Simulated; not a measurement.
Runs of the program on TiCrP2. Symmetry: P-3m1, No. 164, trigonal system. The conventional cell has a = 3.453 Å, b = 3.453 Å, c = 5.748 Å, α = 90.00°, β = 90.00°, γ = 120.00°. Cr (site symmetry -3m) is surrounded by 6 P at 2.40 Å. Around Ti (site symmetry -3m) lie 6 P at 2.51 Å and 2 Cr at 2.87 Å. P (site symmetry 3m) is surrounded by 3 Cr at 2.40 Å and 3 Ti at 2.51 Å. The cell comes from a database or a generator and needn't be the stable form of this composition.

| task | level | U | cell | k mesh | cutoff (eV) | hubbard projectors | double counting | points for each segment of the path | gap on the mesh (eV) | pressure (GPa) | moment (μB) | relaxed volume (Å³/atom) | largest force (eV/Å) |
| --- | --- | --- | --- | --- | --- | --- | --- | --- | --- | --- | --- | --- | --- |
| single point | PBEsol | - | as given | 9 × 9 × 5 | 420 | - | - | - | none | -4.8 | 2.36 | - | 0.08 |
| relaxation of cell and atoms | PBEsol+U | Cr d U = 5 eV, Ti d U = 5 eV | relaxed | 9 × 9 × 5 | 420 | ortho-atomic (the default) | fll (the default) | - | none | 0.0 | 4.14 | 16.62 | - |
| band structure | r2SCAN | - | as given | 9 × 9 × 5 | 500 | - | - | 14 | none | 2.9 | 2.73 | - | 0.26 |
| relaxation of cell and atoms | PBEsol+U | Cr d U = 6 eV, Ti d U = 6 eV | relaxed | 9 × 9 × 5 | 420 | ortho-atomic (the default) | fll (the default) | - | none | 0.0 | 4.38 | 17.40 | - |
| band structure | PBEsol | - | as given | 9 × 9 × 5 | 420 | - | - | 14 | none | -4.8 | 2.36 | - | 0.08 |
| single point | PBE0 | - | as given | 6 × 6 × 4 | 420 | - | - | - | none | - | (c) | - | (a) |
| relaxation of cell and atoms | PBEsol+U | Cr d U = 3 eV, Ti d U = 3 eV | relaxed | 9 × 9 × 5 | 420 | ortho-atomic (the default) | fll (the default) | - | none | 0.0 | 4.03 | 15.62 | - |
| relaxation of cell and atoms | PBEsol+U | Cr d U = 4 eV, Ti d U = 4 eV | relaxed | 9 × 9 × 5 | 420 | ortho-atomic (the default) | fll (the default) | - | none | 0.0 | 4.09 | 16.11 | - |
| relaxation of cell and atoms | PBEsol+U | Cr d U = 1 eV, Ti d U = 1 eV | relaxed | 9 × 9 × 5 | 420 | ortho-atomic (the default) | fll (the default) | - | none | 0.0 | 2.71 | 14.64 | - |
| phonons | PBEsol | - | as given | 8 × 8 × 4 | 420 | - | - | - | none | - | 2.18 | - | - |
| band structure | HSE06 | - | as given | 6 × 6 × 4 | 420 | - | - | 4 | none | - | 3.37 | - | (b) |

Alike in all rows: potentials or basis built-in PAW; spin collinear, ferromagnetic start; smearing fermi-dirac 0.05 eV.

Problem. Fill in the values left out.

Solution. (a) 0.36; (b) 0.56; (c) 2.54.

Caveats: a cell with one magnetic atom can't hold antiferromagnetic order, which such compounds often take; the PAW data sets come from PBE, with cores solved anew for the run's functional, which leaves a small shift of forces and pressure; the magnetic or orbital state may not be the lowest (some runs); the plane-wave basis is chosen anew once the cell has moved, so the energies of steps on either side of that aren't comparable (some runs); the U is typed as a test and isn't derived for this compound (some runs); the volume moved by over 15 % (some runs).

A k mesh can miss the band edges.

A gap of «none» marks a metal or a gap under the smearing width.

Not every run made on this cell is shown here.

Wall-clock times: PBEsol single point (4 atoms), 7.9 s on one thread; PBEsol band structure (4 atoms), 21 s on one thread; r2SCAN band structure (4 atoms), 35 s on 2 threads; PBEsol phonon run, 57 s on 2 threads; PBE0 single point (4 atoms), 74 s on one NVIDIA H100 GPU, with 2 threads; HSE06 band structure (4 atoms), 2.5 min on one NVIDIA H100 GPU, with 2 threads; PBEsol+U cell relaxation (5 runs, 4 atoms), 23 s to 6 min each on 2 threads. They ran on 1 to 2 threads of various AMD EPYC, Arm Neoverse and Intel Xeon processors, plus one NVIDIA H100 GPU for 2 of the runs. Launch command of the longest: `dft run input.yaml --threads 2 --pin off --max-ram 5632MiB --backend cpu --events-out ev --progress --plain --runs-dir out`. Each time covers all that its run computed. The hosts were shared with other jobs. The program was a development build.
